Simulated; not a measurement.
# C₂H₈O₂Si: one molecule under many settings

Aim: run C₂H₈O₂Si under a spread of inputs, and see what each costs and gives.

Computed with an electronic-structure code, Gaussian basis. Level: the settings change from run to run.

## Step 1: The molecule

The structure was relaxed beforehand with PBE0-D4 in a triple-zeta def2 set.

SMILES `CO[SiH2]OC`, 13 atoms, charge 0, spin multiplicity 1.

Atoms are counted from 1 here; the program's logs count them from 0.

Bond lengths: C1–O2 1.410 Å, C1–H6 1.096 Å, C1–H7 1.091 Å, C1–H8 1.095 Å, O2–Si3 1.636 Å, Si3–O4 1.636 Å, Si3–H9 1.483 Å, Si3–H10 1.483 Å, O4–C5 1.410 Å, C5–H11 1.091 Å, C5–H12 1.096 Å, C5–H13 1.095 Å. Angles: O2–C1–H6 111.7°, O2–C1–H7 108.4°, O2–C1–H8 111.2°, H6–C1–H7 108.5°, H6–C1–H8 108.4°, H7–C1–H8 108.6°, C1–O2–Si3 123.5°, O2–Si3–O4 113.5°, O2–Si3–H9 104.4°, O2–Si3–H10 110.4°, O4–Si3–H9 110.4°, O4–Si3–H10 104.4°, H9–Si3–H10 113.9°, Si3–O4–C5 123.5°, O4–C5–H11 108.4°, O4–C5–H12 111.6°, O4–C5–H13 111.2°, H11–C5–H12 108.5° and more.

## Step 2: PBE/def2-mTZVPP

Contents of in.yaml:

```yaml
crystal:
  periodic: [false, false, false]
  atoms:
    - {symbol: C, position_ang: [-1.051781, 1.152981, 1.457595]}
    - {symbol: O, position_ang: [0.084041, 1.242267, 0.627497]}
    - {symbol: Si, position_ang: [1.113340, -0.003339, 0.369182]}
    - {symbol: O, position_ang: [0.440140, -1.247905, -0.452740]}
    - {symbol: C, position_ang: [0.024062, -1.157718, -1.796562]}
    - {symbol: H, position_ang: [-0.819905, 0.659306, 2.408737]}
    - {symbol: H, position_ang: [-1.403614, 2.164088, 1.669439]}
    - {symbol: H, position_ang: [-1.857645, 0.597700, 0.966887]}
    - {symbol: H, position_ang: [2.223694, 0.592169, -0.412064]}
    - {symbol: H, position_ang: [1.537548, -0.599781, 1.658431]}
    - {symbol: H, position_ang: [-0.133602, -2.168515, -2.176645]}
    - {symbol: H, position_ang: [0.778509, -0.665237, -2.421419]}
    - {symbol: H, position_ang: [-0.914486, -0.600817, -1.883539]}
basis:
  gaussian: {orbitals: def2-mTZVPP}
hamiltonian: {xc: {name: PBE}}
output: {forces: true}
```

Command:

```
$ dft run in.yaml --threads 4 --pin off --events-out ev --progress --plain --max-ram 10444MiB
```

The program printed:

```text
Functional definition: PBE
  name "PBE"
  cite "Perdew, Burke & Ernzerhof, Phys. Rev. Lett. 77, 3865 (1996) doi:10.1103/PhysRevLett.77.3865"
  parent pbe
  parameter kappa = 0.804
  parameter beta = 0.06672455060314922
  exchange = pbe_x(kappa = kappa, mu = beta*pi^2/3)
  correlation = pbe_c(beta = beta)
1378 factors; their error is unknown
mean field evaluation 1: about -14155.2102 eV, gradient 8.4e1 eV
mean field evaluation 2: about -14105.9341 eV, gradient 1.8e2 eV
mean field evaluation 4: about -14168.2137 eV, gradient 1.2e1 eV
mean field evaluation 8: about -14168.5061 eV, gradient 1.2e-1 eV
mean field evaluation 16: about -14168.4788 eV, gradient 7.5e-5 eV
mean field -14168.47884326 eV, -520.6819937499 hartree, gradient 7.5e-5 eV, S^2 0.000000; 0 other end points of the search recorded, 0 dependent functions left out
the calculation of the forces begins
reference -14168.47888553 eV, -520.6819953032 hartree; 25, 25 occupied and 128, 128 virtual orbitals, 1378 factors
Total energy: -14168.47888553 eV, -520.6819953032 hartree
Atom 0 at    -1.051781     1.152981     1.457595 Å, force    -0.235969    -0.043229     0.180312 eV/Å
Atom 1 at     0.084041     1.242267     0.627497 Å, force     0.060622     0.662221    -0.247071 eV/Å
Atom 2 at     1.113340    -0.003339     0.369182 Å, force     0.597421    -0.000221     0.197682 eV/Å
Atom 3 at     0.440140    -1.247905    -0.452740 Å, force    -0.099725    -0.662438     0.234272 eV/Å
Atom 4 at     0.024062    -1.157718    -1.796562 Å, force    -0.081677     0.043438    -0.285954 eV/Å
Atom 5 at    -0.819905     0.659306     2.408737 Å, force     0.040383    -0.123590     0.262718 eV/Å
Atom 6 at    -1.403614     2.164088     1.669439 Å, force    -0.105455     0.269996     0.061997 eV/Å
Atom 7 at    -1.857645     0.597700     0.966887 Å, force    -0.231356    -0.137074    -0.111604 eV/Å
Atom 8 at     2.223694     0.592169    -0.412064 Å, force     0.121701     0.089884    -0.088507 eV/Å
Atom 9 at     1.537548    -0.599781     1.658431 Å, force     0.044696    -0.089974     0.143627 eV/Å
Atom 10 at    -0.133602    -2.168515    -2.176645 Å, force    -0.048019    -0.269467    -0.112506 eV/Å
Atom 11 at     0.778509    -0.665237    -2.421419 Å, force     0.189077     0.123159    -0.186599 eV/Å
Atom 12 at    -0.914486    -0.600817    -1.883539 Å, force    -0.251701     0.137294    -0.048367 eV/Å
Dipole moment:    -0.210173     0.000118    -0.069561 e Å
```

It took 1.6 s on 4 threads of Intel Xeon Platinum 8259CL at 2.50GHz, shared host.

Largest force 0.710 eV/Å, dipole 1.06 D.

## Step 3: r2SCAN50/cc-pVDZ

This run has coordinates scaled by 1.25, density fitting with cc-pVTZ-jkfit, D3(BJ) dispersion, the search for lower states set to light.

Contents of in.yaml:

```yaml
crystal:
  periodic: [false, false, false]
  atoms:
    - {symbol: C, position_ang: [-1.314726, 1.441227, 1.821994]}
    - {symbol: O, position_ang: [0.105051, 1.552834, 0.784372]}
    - {symbol: Si, position_ang: [1.391675, -0.004174, 0.461477]}
    - {symbol: O, position_ang: [0.550175, -1.559881, -0.565925]}
    - {symbol: C, position_ang: [0.030078, -1.447148, -2.245702]}
    - {symbol: H, position_ang: [-1.024882, 0.824133, 3.010921]}
    - {symbol: H, position_ang: [-1.754517, 2.705110, 2.086799]}
    - {symbol: H, position_ang: [-2.322056, 0.747125, 1.208609]}
    - {symbol: H, position_ang: [2.779617, 0.740211, -0.515080]}
    - {symbol: H, position_ang: [1.921935, -0.749726, 2.073039]}
    - {symbol: H, position_ang: [-0.167003, -2.710644, -2.720806]}
    - {symbol: H, position_ang: [0.973136, -0.831546, -3.026774]}
    - {symbol: H, position_ang: [-1.143107, -0.751021, -2.354423]}
basis:
  gaussian: {orbitals: cc-pVDZ, fitting: {mean_field: cc-pVTZ-jkfit}}
hamiltonian: {xc: {name: r2SCAN50}, dispersion: d3bj}
scf: {lower_state_search: light}
output: {forces: true}
```

The command is unchanged.

The program printed:

```text
Warning: the engine holds no damping parameters fitted to this dispersion correction and functional, so the run takes those fitted to r2scan50 beside the three-body term, which d3bj leaves out (hamiltonian.dispersion, under Limitations)
Functional definition: r2SCAN50
  name "r2SCAN50"
  cite "Bursch, Neugebauer, Ehlert & Grimme, J. Chem. Phys. 156, 134105 (2022) doi:10.1063/5.0086040"
  cite "Furness, Kaplan, Ning, Perdew & Sun, J. Phys. Chem. Lett. 11, 8208 (2020) doi:10.1021/acs.jpclett.0c02405"
  cite "Furness, Kaplan, Ning, Perdew & Sun, J. Phys. Chem. Lett. 11, 9248 (2020) doi:10.1021/acs.jpclett.0c03077"
  parent r2scan
  parameter a = 0.5
  parameter k0 = 0.174
  parameter k1 = 0.065
  parameter a1 = 4.9479
  exchange = (1 - a)*r2scan_x(k0 = k0, k1 = k1, a1 = a1) + a*exact_x
  correlation = r2scan_c
677 factors; integrals over basis functions are off by at most 1.1e-1 eV
mean field evaluation 1: about -14153.2288 eV, gradient 5.3e1 eV
mean field evaluation 2: about -14141.1885 eV, gradient 9.2e1 eV
mean field evaluation 4: about -14159.1140 eV, gradient 3.2e0 eV
mean field evaluation 8: about -14159.1424 eV, gradient 2.9e-2 eV
mean field -14159.14237111 eV, -520.3388847268 hartree, gradient 5.9e-5 eV, S^2 0.000000; 0 other end points of the search recorded, 0 dependent functions left out
the calculation of the forces begins
reference -14159.14237895 eV, -520.3388850149 hartree; 25, 25 occupied and 89, 89 virtual orbitals, 677 factors
Total energy: -14159.23803787 eV, -520.3424004155 hartree
Atom 0 at    -1.314726     1.441227     1.821994 Å, force    -0.208075    -0.468225     0.299971 eV/Å
Atom 1 at     0.105051     1.552834     0.784372 Å, force    -1.177499    -3.394069     2.089960 eV/Å
Atom 2 at     1.391675    -0.004174     0.461477 Å, force    -2.084153     0.001316    -0.690059 eV/Å
Atom 3 at     0.550175    -1.559881    -0.565925 Å, force     0.305635     3.394284    -2.378397 eV/Å
Atom 4 at     0.030078    -1.447148    -2.245702 Å, force     0.012743     0.468454    -0.364853 eV/Å
Atom 5 at    -1.024882     0.824133     3.010921 Å, force    -0.804305     2.177788    -4.327452 eV/Å
Atom 6 at    -1.754517     2.705110     2.086799 Å, force     1.954397    -4.454613    -1.213351 eV/Å
Atom 7 at    -2.322056     0.747125     1.208609 Å, force     3.821509     2.450107     1.985898 eV/Å
Atom 8 at     2.779617     0.740211    -0.515080 Å, force    -2.653745    -1.316421     1.832519 eV/Å
Atom 9 at     1.921935    -0.749726     2.073039 Å, force    -1.034687     1.318665    -3.053524 eV/Å
Atom 10 at    -0.167003    -2.710644    -2.720806 Å, force     0.852012     4.452939     2.140569 eV/Å
Atom 11 at     0.973136    -0.831546    -3.026774 Å, force    -3.231307    -2.172731     2.992533 eV/Å
Atom 12 at    -1.143107    -0.751021    -2.354423 Å, force     4.247475    -2.457494     0.686184 eV/Å
Dipole moment:    -0.153504     0.000079    -0.050801 e Å
```

It took 1.8 s on 4 threads of Intel Xeon Platinum 8259CL at 2.50GHz, shared host.

Largest force 5.014 eV/Å, dipole 0.78 D.

## Step 4: B3LYP/def2-SVP

Set apart from the defaults: relativity set to none.

Contents of in.yaml:

```yaml
crystal:
  periodic: [false, false, false]
  atoms:
    - {symbol: C, position_ang: [-1.051781, 1.152981, 1.457595]}
    - {symbol: O, position_ang: [0.084041, 1.242267, 0.627497]}
    - {symbol: Si, position_ang: [1.113340, -0.003339, 0.369182]}
    - {symbol: O, position_ang: [0.440140, -1.247905, -0.452740]}
    - {symbol: C, position_ang: [0.024062, -1.157718, -1.796562]}
    - {symbol: H, position_ang: [-0.819905, 0.659306, 2.408737]}
    - {symbol: H, position_ang: [-1.403614, 2.164088, 1.669439]}
    - {symbol: H, position_ang: [-1.857645, 0.597700, 0.966887]}
    - {symbol: H, position_ang: [2.223694, 0.592169, -0.412064]}
    - {symbol: H, position_ang: [1.537548, -0.599781, 1.658431]}
    - {symbol: H, position_ang: [-0.133602, -2.168515, -2.176645]}
    - {symbol: H, position_ang: [0.778509, -0.665237, -2.421419]}
    - {symbol: H, position_ang: [-0.914486, -0.600817, -1.883539]}
basis:
  gaussian: {orbitals: def2-SVP}
hamiltonian: {xc: {name: B3LYP}, pseudopotentials: {relativity: none}}
output: {forces: true}
```

Same command.

The program printed:

```text
Functional definition: B3LYP
  name "B3LYP"
  cite "Stephens, Devlin, Chabalowski & Frisch, J. Phys. Chem. 98, 11623 (1994) doi:10.1021/j100096a001"
  cite "Becke, Phys. Rev. A 38, 3098 (1988) doi:10.1103/PhysRevA.38.3098"
  cite "Lee, Yang & Parr, Phys. Rev. B 37, 785 (1988) doi:10.1103/PhysRevB.37.785"
  cite "Vosko, Wilk & Nusair, Can. J. Phys. 58, 1200 (1980) doi:10.1139/p80-159"
  parameter a0 = 0.2
  parameter ax = 0.72
  parameter ac = 0.81
  exchange = (1 - a0 - ax)*slater_x + ax*b88_x + a0*exact_x
  correlation = (1 - ac)*vwn_rpa_c + ac*lyp_c
1127 factors; integrals over basis functions are off by at most 1.4e-3 eV
mean field evaluation 1: about -14162.8972 eV, gradient 6.3e1 eV
mean field evaluation 2: about -14153.1420 eV, gradient 9.6e1 eV
mean field evaluation 4: about -14170.8116 eV, gradient 3.6e0 eV
mean field evaluation 8: about -14171.0139 eV, gradient 1.2e-1 eV
mean field evaluation 16: about -14171.0140 eV, gradient 1.3e-5 eV
mean field -14171.01397999 eV, -520.7751583065 hartree, gradient 1.3e-5 eV, S^2 0.000000; 0 other end points of the search recorded, 0 dependent functions left out
the calculation of the forces begins
reference -14171.01424792 eV, -520.7751681526 hartree; 25, 25 occupied and 89, 89 virtual orbitals, 1127 factors
Total energy: -14171.01424792 eV, -520.7751681526 hartree
Atom 0 at    -1.051781     1.152981     1.457595 Å, force     0.202176     0.114110    -0.173548 eV/Å
Atom 1 at     0.084041     1.242267     0.627497 Å, force    -0.439333     0.540439     0.086132 eV/Å
Atom 2 at     1.113340    -0.003339     0.369182 Å, force     0.928638    -0.000415     0.307330 eV/Å
Atom 3 at     0.440140    -1.247905    -0.452740 Å, force    -0.301991    -0.540265    -0.331398 eV/Å
Atom 4 at     0.024062    -1.157718    -1.796562 Å, force     0.058592    -0.114254     0.259388 eV/Å
Atom 5 at    -0.819905     0.659306     2.408737 Å, force     0.019256    -0.138546     0.303459 eV/Å
Atom 6 at    -1.403614     2.164088     1.669439 Å, force    -0.166082     0.290328     0.103009 eV/Å
Atom 7 at    -1.857645     0.597700     0.966887 Å, force    -0.283587    -0.159193    -0.098744 eV/Å
Atom 8 at     2.223694     0.592169    -0.412064 Å, force     0.092363     0.017476    -0.037580 eV/Å
Atom 9 at     1.537548    -0.599781     1.658431 Å, force     0.051624    -0.017548     0.085275 eV/Å
Atom 10 at    -0.133602    -2.168515    -2.176645 Å, force    -0.072228    -0.289731    -0.181587 eV/Å
Atom 11 at     0.778509    -0.665237    -2.421419 Å, force     0.196451     0.138112    -0.231904 eV/Å
Atom 12 at    -0.914486    -0.600817    -1.883539 Å, force    -0.285879     0.159485    -0.089830 eV/Å
Dipole moment:    -0.233362     0.000130    -0.077238 e Å
```

Run time: 1.8 s. Hardware: 4 threads of Intel Xeon Platinum 8259CL at 2.50GHz, shared host.

Largest force 0.978 eV/Å, dipole 1.18 D.

## Step 5: B97M-V/ANO-RCC-VTZP

This run has high accuracy.

in.yaml: that of step 4 with these lines changed.

```diff
@@ -17,4 +17,4 @@
 basis:
-  gaussian: {orbitals: def2-SVP}
-hamiltonian: {xc: {name: B3LYP}, pseudopotentials: {relativity: none}}
-output: {forces: true}
+  gaussian: {orbitals: ANO-RCC-VTZP}
+hamiltonian: {xc: {name: B97M-V}}
+accuracy: high
```

Launched as before.

The program printed:

```text
Functional definition: B97M-V
  name "B97M-V"
  cite "Mardirossian & Head-Gordon, J. Chem. Phys. 142, 074111 (2015) doi:10.1063/1.4907719"
  cite "Becke, J. Chem. Phys. 107, 8554 (1997) doi:10.1063/1.475007"
  cite "Vydrov & Van Voorhis, J. Chem. Phys. 133, 244103 (2010) doi:10.1063/1.3521275"
  # Of w^i u^j: cxij and so on, Table III.
  parameter cx00 = 1.000
  parameter cx01 = 1.308
  parameter cx02 = 1.901
  parameter cx10 = 0.416
  parameter cx11 = 3.070
  parameter css00 = 1.000
  parameter css02 = -1.855
  parameter css10 = -5.668
  parameter css32 = -20.497
  parameter css42 = -20.364
  parameter cos00 = 1.000
  parameter cos01 = 1.573
  parameter cos03 = -6.298
  parameter cos10 = 2.535
  parameter cos32 = -6.427
  parameter b = 6.0
  parameter c = 0.01
  gx(w, u) = cx00 + cx01*u + cx02*u^2 + (cx10 + cx11*u)*w
  gss(w, u) = css00 + css02*u^2 + css10*w + (css32*w^3 + css42*w^4)*u^2
  gos(w, u) = cos00 + cos01*u + cos03*u^3 + cos10*w + cos32*w^3*u^2
  exchange = spin_sum(e_x_unif_s*gx(b97_w, b97_u_x))
  correlation = spin_sum(e_c_pw_mod_same_spin*gss(b97_w, b97_u_same))
      + integral(e_c_pw_mod_opposite_spin*gos(b97_w_opposite, b97_u_opposite)) + vv10(b, c)
5190 factors; integrals over basis functions are off by at most 3.4e-9 eV
mean field evaluation 1: about -14187.3434 eV, gradient 7.4e1 eV
mean field evaluation 2: about -14162.2005 eV, gradient 1.3e2 eV
mean field evaluation 4: about -14197.8461 eV, gradient 7.6e0 eV
mean field evaluation 8: about -14197.9655 eV, gradient 3.4e-1 eV
mean field evaluation 16: about -14197.9658 eV, gradient 2.3e-5 eV
mean field -14197.96576583 eV, -521.7656181675 hartree, gradient 3.0e-8 eV, S^2 0.000000; 0 other end points of the search recorded, 0 dependent functions left out
reference -14197.96578045 eV, -521.7656187046 hartree; 25, 25 occupied and 241, 241 virtual orbitals, 5190 factors
Total energy: -14197.96578045 eV, -521.7656187046 hartree
Relativity: scalar
```

Run time: 2.5 min. Hardware: 4 threads of Intel Xeon Platinum 8259CL at 2.50GHz, shared host; peak memory 2.9 GiB.

## Step 6: r2SCAN50/cc-pVTZ-DK

This run has relativity set to none.

in.yaml: that of step 5 with these lines changed.

```diff
@@ -17,4 +17,3 @@
 basis:
-  gaussian: {orbitals: ANO-RCC-VTZP}
-hamiltonian: {xc: {name: B97M-V}}
-accuracy: high
+  gaussian: {orbitals: cc-pVTZ-DK}
+hamiltonian: {xc: {name: r2SCAN50}, pseudopotentials: {relativity: none}}
```

Launched as before.

The program printed:

```text
Functional definition: r2SCAN50
  name "r2SCAN50"
  cite "Bursch, Neugebauer, Ehlert & Grimme, J. Chem. Phys. 156, 134105 (2022) doi:10.1063/5.0086040"
  cite "Furness, Kaplan, Ning, Perdew & Sun, J. Phys. Chem. Lett. 11, 8208 (2020) doi:10.1021/acs.jpclett.0c02405"
  cite "Furness, Kaplan, Ning, Perdew & Sun, J. Phys. Chem. Lett. 11, 9248 (2020) doi:10.1021/acs.jpclett.0c03077"
  parent r2scan
  parameter a = 0.5
  parameter k0 = 0.174
  parameter k1 = 0.065
  parameter a1 = 4.9479
  exchange = (1 - a)*r2scan_x(k0 = k0, k1 = k1, a1 = a1) + a*exact_x
  correlation = r2scan_c
1552 factors; their error is unknown
mean field evaluation 1: about -14165.9521 eV, gradient 5.2e1 eV
mean field evaluation 2: about -14166.0203 eV, gradient 5.3e1 eV
mean field evaluation 4: about -14170.7961 eV, gradient 1.7e0 eV
mean field evaluation 8: about -14170.8035 eV, gradient 3.5e-2 eV
mean field evaluation 16: about -14170.8881 eV, gradient 4.6e-5 eV
mean field -14170.88809999 eV, -520.7705323017 hartree, gradient 4.6e-5 eV, S^2 0.000000; 0 other end points of the search recorded, 0 dependent functions left out
reference -14170.88810797 eV, -520.7705325948 hartree; 25, 25 occupied and 241, 241 virtual orbitals, 1552 factors
WARN: the results are in doubt because the basis set is contracted for relativity, which is off
Total energy: -14170.88810797 eV, -520.7705325948 hartree
In doubt: the basis set is contracted for relativity, which is off
```

Wall time 4.5 s (4 threads of Intel Xeon Platinum 8259CL at 2.50GHz, shared host); peak memory 0.58 GiB.

## Step 7: B97M-V/x2c-TZVPPall

Set apart from the defaults: charge +1, multiplicity 2, a point charge of 2.00 e beside it, relativity set to none.

in.yaml: that of step 6 with these lines changed.

```diff
@@ -17,3 +17,6 @@
 basis:
-  gaussian: {orbitals: cc-pVTZ-DK}
-hamiltonian: {xc: {name: r2SCAN50}, pseudopotentials: {relativity: none}}
+  gaussian: {orbitals: x2c-TZVPPall, point_charges: [{charge: 2.00, position_ang: [5.038, 0.883, -0.779]}]}
+total_charge: 1
+magnetization: {spin_polarized: true, initial_magnetization: 1}
+hamiltonian: {xc: {name: B97M-V}, pseudopotentials: {relativity: none}}
+output: {forces: true}
```

Launched as before.

The program printed:

```text
Functional definition: B97M-V
  name "B97M-V"
  cite "Mardirossian & Head-Gordon, J. Chem. Phys. 142, 074111 (2015) doi:10.1063/1.4907719"
  cite "Becke, J. Chem. Phys. 107, 8554 (1997) doi:10.1063/1.475007"
  cite "Vydrov & Van Voorhis, J. Chem. Phys. 133, 244103 (2010) doi:10.1063/1.3521275"
  # Of w^i u^j: cxij and so on, Table III.
  parameter cx00 = 1.000
  parameter cx01 = 1.308
  parameter cx02 = 1.901
  parameter cx10 = 0.416
  parameter cx11 = 3.070
  parameter css00 = 1.000
  parameter css02 = -1.855
  parameter css10 = -5.668
  parameter css32 = -20.497
  parameter css42 = -20.364
  parameter cos00 = 1.000
  parameter cos01 = 1.573
  parameter cos03 = -6.298
  parameter cos10 = 2.535
  parameter cos32 = -6.427
  parameter b = 6.0
  parameter c = 0.01
  gx(w, u) = cx00 + cx01*u + cx02*u^2 + (cx10 + cx11*u)*w
  gss(w, u) = css00 + css02*u^2 + css10*w + (css32*w^3 + css42*w^4)*u^2
  gos(w, u) = cos00 + cos01*u + cos03*u^3 + cos10*w + cos32*w^3*u^2
  exchange = spin_sum(e_x_unif_s*gx(b97_w, b97_u_x))
  correlation = spin_sum(e_c_pw_mod_same_spin*gss(b97_w, b97_u_same))
      + integral(e_c_pw_mod_opposite_spin*gos(b97_w_opposite, b97_u_opposite)) + vv10(b, c)
1436 factors; their error is unknown
mean field evaluation 1: about -14139.1693 eV, gradient 7.1e1 eV
mean field evaluation 2: about -13959.0794 eV, gradient 1.9e2 eV
mean field evaluation 4: about -14149.1338 eV, gradient 5.0e1 eV
mean field evaluation 8: about -14160.3769 eV, gradient 2.2e0 eV
mean field evaluation 16: about -14160.3831 eV, gradient 3.9e-1 eV
mean field evaluation 32: about -14160.3834 eV, gradient 4.2e-4 eV
mean field evaluation 64: about -14160.3096 eV, gradient 4.3e-1 eV
mean field -14160.38342008 eV, -520.3844924354 hartree, gradient 2.3e-5 eV, S^2 0.755190; 7 other end points of the search recorded, 0 dependent functions left out
the calculation of the forces begins
reference -14160.38348696 eV, -520.3844948932 hartree; 25, 24 occupied and 253, 254 virtual orbitals, 1436 factors
WARN: the results are in doubt because the basis set is contracted for relativity, which is off
Total energy: -14160.38348696 eV, -520.3844948932 hartree
Atom 0 at    -1.051781     1.152981     1.457595 Å, force     0.478671     0.601189     1.294677 eV/Å
Atom 1 at     0.084041     1.242267     0.627497 Å, force    -0.826370    -0.138874    -0.401315 eV/Å
Atom 2 at     1.113340    -0.003339     0.369182 Å, force     0.220212    -1.216402     1.811708 eV/Å
Atom 3 at     0.440140    -1.247905    -0.452740 Å, force    -0.424743     0.813704    -0.522516 eV/Å
Atom 4 at     0.024062    -1.157718    -1.796562 Å, force     0.674797    -0.264546    -0.761251 eV/Å
Atom 5 at    -0.819905     0.659306     2.408737 Å, force    -0.012294    -0.254066    -0.360560 eV/Å
Atom 6 at    -1.403614     2.164088     1.669439 Å, force    -0.162547    -0.023591    -0.479976 eV/Å
Atom 7 at    -1.857645     0.597700     0.966887 Å, force    -0.260718     0.028146    -0.248343 eV/Å
Atom 8 at     2.223694     0.592169    -0.412064 Å, force     1.014291     0.198157    -0.394177 eV/Å
Atom 9 at     1.537548    -0.599781     1.658431 Å, force     0.099030     0.287353    -0.382762 eV/Å
Atom 10 at    -0.133602    -2.168515    -2.176645 Å, force    -0.341289     0.012813     0.210823 eV/Å
Atom 11 at     0.778509    -0.665237    -2.421419 Å, force    -0.228212     0.045083     0.240809 eV/Å
Atom 12 at    -0.914486    -0.600817    -1.883539 Å, force    -0.232496    -0.222044     0.049832 eV/Å
Dipole moment:    -1.244126    -0.095697     0.123125 e Å
In doubt: the basis set is contracted for relativity, which is off
```

Run time: 28 s. Hardware: 4 threads of Intel Xeon Platinum 8259CL at 2.50GHz, shared host; peak memory 0.74 GiB.

Largest force 2.193 eV/Å, ⟨S²⟩ 0.755. The log holds a warning on this run.

(Part 1 of 2 ends here.)
